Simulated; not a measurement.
# CrTe2: magnetic states

Aim, for CrTe2: make a base run at the listed cell, then find which magnetic order is lowest.

Method: DFT PBEsol, scalar-relativistic, plane waves, PAW.

1 further run of the same task is left out (it didn't finish). Runs told in other sessions of the task aren't counted.

**1. The structure to begin with**

Symmetry: P-3m1, No. 164, trigonal system. The conventional cell has a = 3.863 Å, b = 3.863 Å, c = 6.200 Å, α = 90.00°, β = 90.00°, γ = 120.00°. Cr (site symmetry -3m) is surrounded by 6 Te at 2.71 Å. Te (site symmetry 3m) is surrounded by 3 Cr at 2.71 Å.

Coordinates:

```
Cr Te
1.0
     3.86326    0.00000    0.00000
    -1.93163    3.34568    0.00000
     0.00000    0.00000    6.19955
Cr Te
1 2
Direct
  0.00000 0.00000 0.50000
  0.33333 0.66667 0.25212
  0.66667 0.33333 0.74788
```

Source of the structure: the Materials Project (structure only). It is taken as it stands there.

**2. A first look at the start**

Input file input.yaml:

```yaml
crystal:
  lattice:
    - [3.8632595901, 0.0, 0.0]
    - [-1.9316297951, 3.3456809465, 0.0]
    - [0.0, 0.0, 6.1995532122]
  atoms:
    - { symbol: Cr, position: [0.0, 0.0, 0.5], spin: 3.0 }
    - { symbol: Te, position: [0.33333333, 0.66666667, 0.25212453] }
    - { symbol: Te, position: [0.66666667, 0.33333333, 0.74787547] }
basis:
  ecutwfc: 420
kpoints:
  mp_grid: { grid: [6, 6, 4] }
hamiltonian:
  xc: pbesol
scf:
  occupations: { method: gaussian, width: 0.1 }
output:
  forces: true
  stress: true
  eigenvalues: true
  populations: true
magnetization:
  spin_polarized: true
```

On the command line:

```sh
$ dft run input.yaml --threads 1 --pin off --max-ram 2560MiB --backend cpu --events-out ev --progress --plain --runs-dir out
```

The log of the run, cut to the lines that bear on the results:

```text
[...]
SCF converged after 13 iterations
Magnetization: 2.4465 μB (24.2232 up, 21.7768 down)
Absolute magnetization: 3.4482 μB (∫|ρ↑−ρ↓|, with the PAW one-centre terms)
Spin contamination: 0.2699 ħ² per cell (⟨S²⟩ above its minimum at these occupations)
Per-site moments (μB) at R_I (Å): [(2.7067995828324944, 1.1172906906691162), (-0.15194621809278852, 1.1172906906691162), (-0.15194621809278888, 1.1172906906691162)]
Free energy (F): -17152.581122 eV
[...]
E sigma→0 (E₀):  -17152.574950 eV
Entropy (-TS):   -0.012343 eV (-4.114 meV/atom)
Fermi energy:    9.550343 eV
[...]
--- Forces (eV/Å), atoms counted from 1 ---
  atom   1  Cr     0.00000000    -0.00000000     0.00000000
  atom   2  Te    -0.00000000     0.00000000     0.19137607
  atom   3  Te     0.00000000     0.00000000    -0.19137607
[...]
--- Stress (GPa, compression-positive) ---
       -4.038012       0.000000       0.000000
        0.000000      -4.038012       0.000000
        0.000000       0.000000      -3.455838
  P = ⅓ Tr σ = -3.8440 GPa (-38.440 kbar)
--- Band table (eV; the first three rows and the last of 48) ---
[...]
--- Löwdin populations: 3 sites ---
  site symbol       q [e]    m [muB]
     0     Cr     13.6387     3.0009
     1     Te     16.0896    -0.2875
     2     Te     16.0896    -0.2875
  spilling = 0.003958 (of n_electrons = 46.000000)
```

It took 8.7 s on 1 thread of AMD EPYC 7B13 (Zen 3), shared host; peak memory 0.49 GiB.

By site:

```csv
atom,moment in the atom's sphere (μB),Löwdin electrons
Cr1,2.71,13.64
Te2,-0.15,16.09
Te3,-0.15,16.09
```

The Löwdin counts miss 0.18 of the 46 electrons, which the atomic orbitals do not span, so they are no charges.

From the probe: pressure -3.8 GPa, largest force 0.19 eV/Å, gap on this mesh none (metal). By this gap the next run takes a mesh of 12×12×8.

**3. The base run**

Input file input.yaml:

```yaml
crystal:
  lattice:
    - [3.8632595901, 0.0, 0.0]
    - [-1.9316297951, 3.3456809465, 0.0]
    - [0.0, 0.0, 6.1995532122]
  atoms:
    - { symbol: Cr, position: [0.0, 0.0, 0.5], spin: 2.98 }
    - { symbol: Te, position: [0.33333333, 0.66666667, 0.25212453], spin: -0.17 }
    - { symbol: Te, position: [0.66666667, 0.33333333, 0.74787547], spin: -0.17 }
basis:
  ecutwfc: 420
kpoints:
  mp_grid: { grid: [12, 12, 8] }
hamiltonian:
  xc: pbesol
scf:
  occupations: { method: gaussian, width: 0.1 }
output:
  forces: true
  stress: true
  eigenvalues: true
  populations: true
  write_density: true
  write_potential: true
  elf: true
  volumetric_format: npy
magnetization:
  spin_polarized: true
```

On the command line:

```sh
$ dft run input.yaml --threads 1 --pin off --max-ram 2560MiB --backend cpu --events-out ev --progress --plain --runs-dir out
```

The log of the run, cut to the lines that bear on the results:

```text
Warning: RAYON_NUM_THREADS=1 ignored (pool sized by the plan → 1); use --threads N
[...]
Pseudopotentials: kind: paw
Pseudopotential: Cr, paw, valence charge 14, recommended cutoff 420 eV (normal), Cr.paw
Pseudopotential: Te, paw, valence charge 16, recommended cutoff 420 eV (normal), Te.paw
Functional definition: PBEsol
[...]
Crystal: 3 atoms, lattice volume = 80.131 Å³
Basis set: ecut = 420 eV, 1557 PW (Γ), exchange–correlation on 54×54×90 points (8 copies of the dense FFT grid, shifted against one another)
Bands: 30, of which v1, the nominal top of the filled ones, is band 23 counted from 1 (22 counted from 0)
Symmetry: 12 space group operations
Space group: P-3m1 (ITA 164), of the structure as read, at distance tolerance 4.3e-5 Å
Magnetic group: BNS 164.85 (UNI 1315), of the structure as read, at distance tolerance 4.3e-5 Å
k-points: 131 of 1152
[...]
Starting moments: Σ|m| = 3.32 μB on 3 of 3 sites
[...]
Per-site moments (μB) at R_I (Å): [(2.716076878903277, 1.1172906906691162), (-0.14716415888774032, 1.1172906906691162), (-0.14716415888774032, 1.1172906906691162)]
Free energy (F): -17152.584187 eV
[...]
E sigma→0 (E₀):  -17152.579726 eV
Entropy (-TS):   -0.008922 eV (-2.974 meV/atom)
Fermi energy:    9.578628 eV
[...]
--- Forces (eV/Å), atoms counted from 1 ---
  atom   1  Cr    -0.00000000     0.00000000     0.00000000
  atom   2  Te    -0.00000000     0.00000000     0.21382799
  atom   3  Te     0.00000000     0.00000000    -0.21382799
[...]
--- Stress (GPa, compression-positive) ---
       -4.083311       0.000000       0.000000
        0.000000      -4.083311       0.000000
        0.000000       0.000000      -3.449821
  P = ⅓ Tr σ = -3.8721 GPa (-38.721 kbar)
--- Band table (eV; the first three rows and the last of 262) ---
[...]
--- Löwdin populations: 3 sites ---
  site symbol       q [e]    m [muB]
     0     Cr     13.6406     3.0102
     1     Te     16.0885    -0.2777
     2     Te     16.0885    -0.2777
  spilling = 0.003966 (of n_electrons = 46.000000)
```

Wall time 40 s (1 thread of AMD EPYC 7B13 (Zen 3), shared host); peak memory 0.74 GiB.

Site by site:

```csv
atom,moment in the atom's sphere (μB),Löwdin electrons
Cr1,2.72,13.64
Te2,-0.15,16.09
Te3,-0.15,16.09
```

The Löwdin counts miss 0.18 of the 46 electrons, which the atomic orbitals do not span, so they are no charges.

Density in a lattice plane of the grid's cell (edges 3.86 and 6.20 Å, at 0.000 of the third edge), which holds Cr.

Ten even steps from ' ' (0.02 e/Å³) to '@' (21.64 e/Å³):
```
                            
                            
                            
                            
                            
                            
                            
....                      ..
**==..                  ..==
@@**::                  ::**
**==..                  ..==
....                      ..
                            
                            
                            
                            
                            
                            
                            
                            
```
Columns run along the first of these edges and rows up along the second, over one cell in 14 and 20 even steps from the bottom left corner. Atoms in the plane (fractional): Cr at (0.00, 0.50).

ELF in the same plane.

Values, 12 rows by 8 columns:
```
0.02 0.05 0.19 0.38 0.46 0.38 0.19 0.05
0.08 0.16 0.44 0.61 0.61 0.61 0.44 0.16
0.15 0.26 0.56 0.59 0.54 0.59 0.56 0.26
0.16 0.17 0.46 0.61 0.56 0.61 0.46 0.17
0.76 0.44 0.16 0.41 0.45 0.41 0.16 0.45
0.94 0.75 0.16 0.21 0.25 0.21 0.16 0.75
0.76 0.45 0.16 0.41 0.45 0.41 0.16 0.44
0.16 0.17 0.46 0.61 0.56 0.61 0.46 0.17
0.15 0.26 0.56 0.59 0.54 0.59 0.56 0.26
0.08 0.16 0.44 0.61 0.61 0.61 0.44 0.16
0.02 0.05 0.19 0.38 0.46 0.38 0.19 0.05
0.01 0.02 0.05 0.11 0.13 0.11 0.05 0.02
```
Columns run along the first of these edges and rows up along the second, over one cell in 8 and 12 even steps from the bottom left corner. Atoms in the plane (fractional): Cr at (0.00, 0.50).

Both are smooth fields of the valence electrons: close to the nuclei they are not physical.

Spin density (up less down) in a lattice plane of the grid's cell (edges 3.86 and 6.20 Å, at 0.000 of the third edge), which holds Cr.

Values in e/Å³, 12 rows by 8 columns:
```
 0.00  0.00  0.00  0.00 -0.01  0.00  0.00  0.00
 0.00  0.00 -0.01 -0.01 -0.02 -0.01 -0.01  0.00
 0.02  0.01  0.00 -0.02 -0.03 -0.02  0.00  0.01
 0.16  0.08  0.02 -0.01 -0.02 -0.01  0.02  0.08
 1.37  0.42  0.08  0.01 -0.01  0.01  0.08  0.42
 4.11  1.40  0.16  0.02  0.00  0.02  0.16  1.40
 1.37  0.42  0.08  0.01 -0.01  0.01  0.08  0.42
 0.16  0.08  0.02 -0.01 -0.02 -0.01  0.02  0.08
 0.02  0.01  0.00 -0.02 -0.03 -0.02  0.00  0.01
 0.00  0.00 -0.01 -0.01 -0.02 -0.01 -0.01  0.00
 0.00  0.00  0.00  0.00 -0.01  0.00  0.00  0.00
 0.00  0.00  0.00  0.00  0.00  0.00  0.00  0.00
```
Columns run along the first of these edges and rows up along the second, over one cell in 8 and 12 even steps from the bottom left corner. Atoms in the plane (fractional): Cr at (0.00, 0.50).

The highest ELF values outside the cores: 0.74 beside Te, off the lines to its neighbours, 1.4 Å from Te; 0.69 on the Te–Cr line, 1.3 Å from Te.

Result: -5717.5266 eV/atom at zero smearing, pressure -3.87 GPa, largest force 0.214 eV/Å and no gap on the mesh. Site moments in spheres: Cr +2.72, Te -0.15 (×2) μB; cell moment 2.48 μB.

**4. Start: no spin polarisation**

Input file input.yaml:

```yaml
crystal:
  lattice:
    - [3.8632595901, 0.0, 0.0]
    - [-1.9316297951, 3.3456809465, 0.0]
    - [0.0, 0.0, 6.1995532122]
  atoms:
    - { symbol: Cr, position: [0.0, 0.0, 0.5] }
    - { symbol: Te, position: [0.3333333333, 0.6666666667, 0.25212453] }
    - { symbol: Te, position: [0.6666666667, 0.3333333333, 0.74787547] }
basis:
  ecutwfc: 420
kpoints:
  mp_grid: { grid: [12, 12, 8] }
hamiltonian:
  xc: pbesol
scf:
  occupations: { method: gaussian, width: 0.1 }
  lower_state_search: "off"
output:
  forces: true
  stress: true
  eigenvalues: true
```

On the command line:

```sh
$ dft run input.yaml --threads 1 --pin off --max-ram 2560MiB --backend cpu --events-out ev --progress --plain --runs-dir out
```

The log of the run, cut to the lines that bear on the results:

```text
Warning: RAYON_NUM_THREADS=1 ignored (pool sized by the plan → 1); use --threads N
[...]
Pseudopotentials: kind: paw
Pseudopotential: Cr, paw, valence charge 14, recommended cutoff 420 eV (normal), Cr.paw
Pseudopotential: Te, paw, valence charge 16, recommended cutoff 420 eV (normal), Te.paw
Functional definition: PBEsol
[...]
Crystal: 3 atoms, lattice volume = 80.131 Å³
Basis set: ecut = 420 eV, 1557 PW (Γ), exchange–correlation on 54×54×90 points (8 copies of the dense FFT grid, shifted against one another)
Bands: 28, of which v1, the nominal top of the filled ones, is band 23 counted from 1 (22 counted from 0)
Symmetry: 12 space group operations
Space group: P-3m1 (ITA 164), of the structure as read, at distance tolerance 4.3e-5 Å
k-points: 131 of 1152
[...]
SCF iter   1: F=—  HF=-17151.719913 eV  |F-HF|=—  |Δ(HF+E_count)|=         —  Δρ=7.90e-3  dr2=4.17e-2  ethr=1.77e-3  ⟨swp⟩=5.7  Hψ=15202  notcnv=0
[...]
SCF iter   8: F=-17151.715658 eV  HF=-17151.715658 eV  |F-HF|=1.23e-8  |Δ(HF+E_count)|=   2.67e-8  Δρ=4.13e-6  dr2=1.58e-8  ethr=2.17e-10  ⟨swp⟩=5.0  Hψ=11983  notcnv=0
[...]
SCF converged after 8 iterations
Free energy (F): -17151.715658 eV
[...]
E sigma→0 (E₀):  -17151.701978 eV
Entropy (-TS):   -0.027360 eV (-9.120 meV/atom)
Fermi energy:    9.788320 eV
[...]
--- Forces (eV/Å), atoms counted from 1 ---
  atom   1  Cr     0.00000000     0.00000000     0.00000000
  atom   2  Te    -0.00000000     0.00000000     0.31695722
  atom   3  Te     0.00000000     0.00000000    -0.31695722
[...]
--- Stress (GPa, compression-positive) ---
      -10.142902      -0.000000       0.000000
       -0.000000     -10.142902      -0.000000
        0.000000       0.000000      -4.277885
  P = ⅓ Tr σ = -8.1879 GPa (-81.879 kbar)
--- Band table (eV; the first three rows and the last of 131) ---
[...]
```

Run time: 11 s. Hardware: 1 thread of AMD EPYC 7B13 (Zen 3), shared host; peak memory 0.57 GiB.

This run gives -5717.2340 eV/atom at zero smearing, pressure -8.19 GPa, largest force 0.317 eV/Å and no gap on the mesh.

**5. Start: ferromagnetic**

Changes to input.yaml since step 4:

```diff
@@ -6,3 +6,3 @@
   atoms:
-    - { symbol: Cr, position: [0.0, 0.0, 0.5] }
+    - { symbol: Cr, position: [0.0, 0.0, 0.5], spin: 3.0 }
     - { symbol: Te, position: [0.3333333333, 0.6666666667, 0.25212453] }
@@ -22 +22,4 @@
   eigenvalues: true
+  populations: true
+magnetization:
+  spin_polarized: true
```

On the command line:

```sh
$ dft run input.yaml --threads 1 --pin off --max-ram 2560MiB --backend cpu --events-out ev --progress --plain --runs-dir out
```

The log of the run, cut to the lines that bear on the results:

```text
Warning: RAYON_NUM_THREADS=1 ignored (pool sized by the plan → 1); use --threads N
[...]
Pseudopotentials: kind: paw
Pseudopotential: Cr, paw, valence charge 14, recommended cutoff 420 eV (normal), Cr.paw
Pseudopotential: Te, paw, valence charge 16, recommended cutoff 420 eV (normal), Te.paw
Functional definition: PBEsol
[...]
Crystal: 3 atoms, lattice volume = 80.131 Å³
Basis set: ecut = 420 eV, 1557 PW (Γ), exchange–correlation on 54×54×90 points (8 copies of the dense FFT grid, shifted against one another)
Bands: 30, of which v1, the nominal top of the filled ones, is band 23 counted from 1 (22 counted from 0)
Symmetry: 12 space group operations
Space group: P-3m1 (ITA 164), of the structure as read, at distance tolerance 4.3e-5 Å
Magnetic group: BNS 164.85 (UNI 1315), of the structure as read, at distance tolerance 4.3e-5 Å
k-points: 131 of 1152
[...]
Starting moments: Σ|m| = 3 μB on 1 of 3 sites
[...]
Per-site moments (μB) at R_I (Å): [(2.716074435257628, 1.1172906906691162), (-0.14716414994575136, 1.1172906906691162), (-0.1471641499457513, 1.1172906906691162)]
Free energy (F): -17152.584187 eV
[...]
E sigma→0 (E₀):  -17152.579726 eV
Entropy (-TS):   -0.008922 eV (-2.974 meV/atom)
Fermi energy:    9.578635 eV
[...]
--- Forces (eV/Å), atoms counted from 1 ---
  atom   1  Cr    -0.00000000     0.00000000     0.00000000
  atom   2  Te    -0.00000000    -0.00000000     0.21381709
  atom   3  Te     0.00000000     0.00000000    -0.21381709
[...]
--- Stress (GPa, compression-positive) ---
       -4.083251       0.000000       0.000000
       -0.000000      -4.083251       0.000000
        0.000000       0.000000      -3.449753
  P = ⅓ Tr σ = -3.8721 GPa (-38.721 kbar)
--- Band table (eV; the first three rows and the last of 262) ---
[...]
--- Löwdin populations: 3 sites ---
  site symbol       q [e]    m [muB]
     0     Cr     13.6406     3.0102
     1     Te     16.0885    -0.2777
     2     Te     16.0885    -0.2777
  spilling = 0.003966 (of n_electrons = 46.000000)
```

It took 39 s on 1 thread of AMD EPYC 7B13 (Zen 3), shared host; peak memory 0.71 GiB.

Read-out: -5717.5266 eV/atom at zero smearing, pressure -3.87 GPa, largest force 0.214 eV/Å and no gap on the mesh. Site moments in spheres: Cr +2.72, Te -0.15 (×2) μB; cell moment 2.48 μB.

**6. Start: large parallel starting moments**

Changes to input.yaml since step 5:

```diff
@@ -6,3 +6,3 @@
   atoms:
-    - { symbol: Cr, position: [0.0, 0.0, 0.5], spin: 3.0 }
+    - { symbol: Cr, position: [0.0, 0.0, 0.5], spin: 4.5 }
     - { symbol: Te, position: [0.3333333333, 0.6666666667, 0.25212453] }
```

On the command line:

```sh
$ dft run input.yaml --threads 1 --pin off --max-ram 2560MiB --backend cpu --events-out ev --progress --plain --runs-dir out
```

The log of the run, cut to the lines that bear on the results:

```text
Warning: RAYON_NUM_THREADS=1 ignored (pool sized by the plan → 1); use --threads N
[...]
Pseudopotentials: kind: paw
Pseudopotential: Cr, paw, valence charge 14, recommended cutoff 420 eV (normal), Cr.paw
Pseudopotential: Te, paw, valence charge 16, recommended cutoff 420 eV (normal), Te.paw
Functional definition: PBEsol
[...]
Crystal: 3 atoms, lattice volume = 80.131 Å³
Basis set: ecut = 420 eV, 1557 PW (Γ), exchange–correlation on 54×54×90 points (8 copies of the dense FFT grid, shifted against one another)
Bands: 31, of which v1, the nominal top of the filled ones, is band 23 counted from 1 (22 counted from 0)
Symmetry: 12 space group operations
Space group: P-3m1 (ITA 164), of the structure as read, at distance tolerance 4.3e-5 Å
Magnetic group: BNS 164.85 (UNI 1315), of the structure as read, at distance tolerance 4.3e-5 Å
k-points: 131 of 1152
[...]
Starting moments: Σ|m| = 4.5 μB on 1 of 3 sites
[...]
Per-site moments (μB) at R_I (Å): [(2.716112373581696, 1.1172906906691162), (-0.1471723868490539, 1.1172906906691162), (-0.14717238684905395, 1.1172906906691162)]
Free energy (F): -17152.584187 eV
[...]
E sigma→0 (E₀):  -17152.579726 eV
Entropy (-TS):   -0.008922 eV (-2.974 meV/atom)
Fermi energy:    9.578624 eV
[...]
--- Forces (eV/Å), atoms counted from 1 ---
  atom   1  Cr     0.00000000    -0.00000000     0.00000000
  atom   2  Te    -0.00000000    -0.00000000     0.21380992
  atom   3  Te     0.00000000     0.00000000    -0.21380992
[...]
--- Stress (GPa, compression-positive) ---
       -4.083149       0.000000       0.000000
        0.000000      -4.083149       0.000000
        0.000000       0.000000      -3.449680
  P = ⅓ Tr σ = -3.8720 GPa (-38.720 kbar)
--- Band table (eV; the first three rows and the last of 262) ---
[...]
--- Löwdin populations: 3 sites ---
  site symbol       q [e]    m [muB]
     0     Cr     13.6406     3.0102
     1     Te     16.0885    -0.2777
     2     Te     16.0885    -0.2777
  spilling = 0.003966 (of n_electrons = 46.000000)
```

It took 32 s on 1 thread of AMD EPYC 7B13 (Zen 3), shared host; peak memory 0.74 GiB.

Read-out: -5717.5266 eV/atom at zero smearing, pressure -3.87 GPa, largest force 0.214 eV/Å and no gap on the mesh. Site moments in spheres: Cr +2.72, Te -0.15 (×2) μB; cell moment 2.48 μB.

**7. Start: antiferromagnetic, doubled cell, propagation vector (0, 0, 1/2)**

Input file input.yaml:

```yaml
crystal:
  lattice:
    - [3.8632595901, 0.0, 0.0]
    - [-1.9316297951, 3.3456809465, 0.0]
    - [0.0, 0.0, 12.3991064244]
  atoms:
    - { symbol: Cr, position: [0.0, 0.0, 0.25], spin: 3.0 }
    - { symbol: Te, position: [0.3333333333, 0.6666666667, 0.126062265] }
    - { symbol: Te, position: [0.6666666667, 0.3333333333, 0.373937735] }
    - { symbol: Cr, position: [0.0, 0.0, 0.75], spin: -3.0 }
    - { symbol: Te, position: [0.3333333333, 0.6666666667, 0.626062265] }
    - { symbol: Te, position: [0.6666666667, 0.3333333333, 0.873937735] }
basis:
  ecutwfc: 420
kpoints:
  mp_grid: { grid: [12, 12, 4] }
hamiltonian:
  xc: pbesol
scf:
  occupations: { method: gaussian, width: 0.1 }
  lower_state_search: "off"
output:
  forces: true
  stress: true
  eigenvalues: true
  populations: true
magnetization:
  spin_polarized: true
```

On the command line:

```sh
$ dft run input.yaml --threads 1 --pin off --max-ram 2560MiB --backend cpu --events-out ev --progress --plain --runs-dir out
```

The log of the run, cut to the lines that bear on the results:

```text
[...]
SCF converged after 12 iterations
Magnetization: 0.0000 μB (46.0000 up, 46.0000 down)
Absolute magnetization: 6.9282 μB (∫|ρ↑−ρ↓|, with the PAW one-centre terms)
Spin contamination: 2.9851 ħ² per cell (⟨S²⟩ above its minimum at these occupations)
Per-site moments (μB) at R_I (Å): [(2.755472383564917, 1.1172906906691162), (-0.1339686871419155, 1.1172906906691162), (-0.13396868714191595, 1.1172906906691162), (-2.755472383564917, 1.1172906906691162), (0.13396868714191543, 1.1172906906691162), (0.13396868714191637, 1.1172906906691167)]
Free energy (F): -34305.144892 eV
[...]
E sigma→0 (E₀):  -34305.135857 eV
Entropy (-TS):   -0.018069 eV (-3.012 meV/atom)
Fermi energy:    9.589768 eV
[...]
--- Forces (eV/Å), atoms counted from 1 ---
  atom   1  Cr     0.00000000     0.00000000     0.00000000
  atom   2  Te    -0.00000000    -0.00000000     0.21769453
  atom   3  Te     0.00000000     0.00000000    -0.21769453
  atom   4  Cr     0.00000000     0.00000000     0.00000000
  atom   5  Te    -0.00000000    -0.00000000     0.21769453
  atom   6  Te     0.00000000     0.00000000    -0.21769453
[...]
--- Stress (GPa, compression-positive) ---
       -3.719279       0.000000       0.000000
       -0.000000      -3.719279       0.000000
        0.000000       0.000000      -3.573409
  P = ⅓ Tr σ = -3.6707 GPa (-36.707 kbar)
--- Band table (eV; the first three rows and the last of 138) ---
[...]
--- Löwdin populations: 6 sites ---
  site symbol       q [e]    m [muB]
     0     Cr     13.6342     3.0514
     1     Te     16.0909    -0.2629
     2     Te     16.0909    -0.2629
     3     Cr     13.6342    -3.0514
     4     Te     16.0909     0.2629
     5     Te     16.0909     0.2629
  spilling = 0.004003 (of n_electrons = 92.000000)
```

Wall time 44 s (1 thread of AMD EPYC 7B13 (Zen 3), shared host); peak memory 1 GiB.

Read-out: -5717.5226 eV/atom at zero smearing, pressure -3.67 GPa, largest force 0.218 eV/Å and no gap on the mesh. Site moments in spheres: Cr +2.76, Te -0.13 (×2), Cr -2.76, Te +0.13 (×2) μB; cell moment 0.00 μB.

[end of part 1 of 2]
